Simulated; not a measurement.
**CaHBr: a trial structure relaxed**

Where does CaHBr go from the start given, LiCaPb type (P-6m2, No. 187)?

Program: an electronic-structure code. Level of theory: DFT PBE, scalar-relativistic, plane waves, PAW. These are calculated values, not measurements.

## 1. Starting point

The structure is hexagonal, space group P-6m2 (No. 187). Conventional cell: a = 4.595 Å, b = 4.595 Å, c = 10.237 Å, α = 90.00°, β = 90.00°, γ = 120.00°. Around Ca (site symmetry 3m) lie 4 Br at 2.71 to 2.99 Å and 6 H at 2.95 to 3.40 Å. Ca (site symmetry -6m2) has 3 Br at 2.65 Å and 6 H at 3.15 Å as nearest neighbours. H (site symmetry 3m) is surrounded by 6 Ca at 2.95 to 3.15 Å. H (site symmetry -6m2) is surrounded by 6 Br at 3.08 Å and 6 Ca at 3.40 Å and 2 H at 3.42 Å. Br (site symmetry 3m) is surrounded by 3 Ca at 2.71 Å. Br (site symmetry -6m2) is surrounded by 5 Ca at 2.65 to 2.99 Å.

As a file:

```
CELL_PARAMETERS angstrom
4.59517 0.00000 0.00000
-2.29758 3.97953 0.00000
0.00000 0.00000 10.23736
ATOMIC_POSITIONS crystal
Ca 0.66667 0.33333 0.20800
Ca 0.66667 0.33333 0.79200
Ca 0.33333 0.66667 0.50000
H 0.00000 0.00000 0.33420
H 0.00000 0.00000 0.66580
H 0.00000 0.00000 0.00000
Br 0.33333 0.66667 0.15330
Br 0.33333 0.66667 0.84670
Br 0.66667 0.33333 0.50000
```

This is candidate A: LiCaPb type (P-6m2, No. 187).

## 2. Quick check of gap, pressure and forces (candidate A)

File input.yaml:

```yaml
crystal:
  lattice:
    - [4.5951664428, 0.0, 0.0]
    - [-2.2975832214, 3.979530874, 0.0]
    - [0.0, 0.0, 10.2373593978]
  atoms:
    - { symbol: Ca, position: [0.6666666667, 0.3333333333, 0.208] }
    - { symbol: Ca, position: [0.6666666667, 0.3333333333, 0.792] }
    - { symbol: Ca, position: [0.3333333333, 0.6666666667, 0.5] }
    - { symbol: H, position: [0.0, 0.0, 0.3342] }
    - { symbol: H, position: [0.0, 0.0, 0.6658] }
    - { symbol: H, position: [0.0, 0.0, 0.0] }
    - { symbol: Br, position: [0.3333333333, 0.6666666667, 0.1533] }
    - { symbol: Br, position: [0.3333333333, 0.6666666667, 0.8467] }
    - { symbol: Br, position: [0.6666666667, 0.3333333333, 0.5] }
basis:
  ecutwfc: 420
kpoints:
  mp_grid: { grid: [6, 6, 2] }
hamiltonian:
  xc: pbe
scf:
  occupations: { method: gaussian, width: 0.1 }
  lower_state_search: "off"
output:
  forces: true
  stress: true
  eigenvalues: true
```

Run with:

```sh
dft run input.yaml --threads 1 --pin off --max-ram 2560MiB --backend cpu --events-out ev --progress --plain --runs-dir out
```

Log, cut to the lines that bear on the results:

```text
Warning: RAYON_NUM_THREADS=1 ignored (pool sized by the plan → 1); use --threads N
[...]
Pseudopotentials: kind: paw
Pseudopotential: Ca, paw, valence charge 10, recommended cutoff 420 eV (normal), Ca.paw
Pseudopotential: H, paw, valence charge 1, recommended cutoff 420 eV (normal), H.paw
Pseudopotential: Br, paw, valence charge 7, recommended cutoff 420 eV (normal), Br.paw
Functional definition: PBE
[...]
Crystal: 9 atoms, lattice volume = 187.207 Å³
Basis set: ecut = 420 eV, 3653 PW (Γ), exchange–correlation on 64×64×144 points (8 copies of the dense FFT grid, shifted against one another)
Bands: 36, of which v1, the nominal top of the filled ones, is band 27 counted from 1 (26 counted from 0)
Symmetry: 12 space group operations
[...]
E sigma→0 (E₀):  -13853.886936 eV
Fermi energy:    6.691692 eV
[...]
--- Forces (eV/Å), atoms counted from 1 ---
  atom   1  Ca     0.00000000     0.00000000    -0.20461014
  atom   2  Ca     0.00000000     0.00000000     0.20461014
  atom   3  Ca     0.00000000    -0.00000000     0.00000000
  atom   4  H     -0.00000000     0.00000000     0.21750775
  atom   5  H     -0.00000000     0.00000000    -0.21750775
  atom   6  H      0.00000000    -0.00000000     0.00000000
  atom   7  Br    -0.00000000    -0.00000000     0.76508375
  atom   8  Br    -0.00000000    -0.00000000    -0.76508375
[...]
--- Stress (GPa, compression-positive) ---
        6.366678       0.000000       0.000000
        0.000000       6.366678       0.000000
        0.000000       0.000000       1.691249
  P = ⅓ Tr σ = 4.8082 GPa (48.082 kbar)
--- Band table (eV; the first three rows and the last of 14) ---
[...]
```

Wall time 7.8 s (1 thread of Arm Neoverse V1, shared host); peak memory 0.37 GiB.

From the probe: pressure 4.8 GPa, largest force 0.77 eV/Å, gap on this mesh 1.15 eV. Stress or forces are large, so a loose relaxation on a coarse mesh comes first.

[end of part 1 of 3]
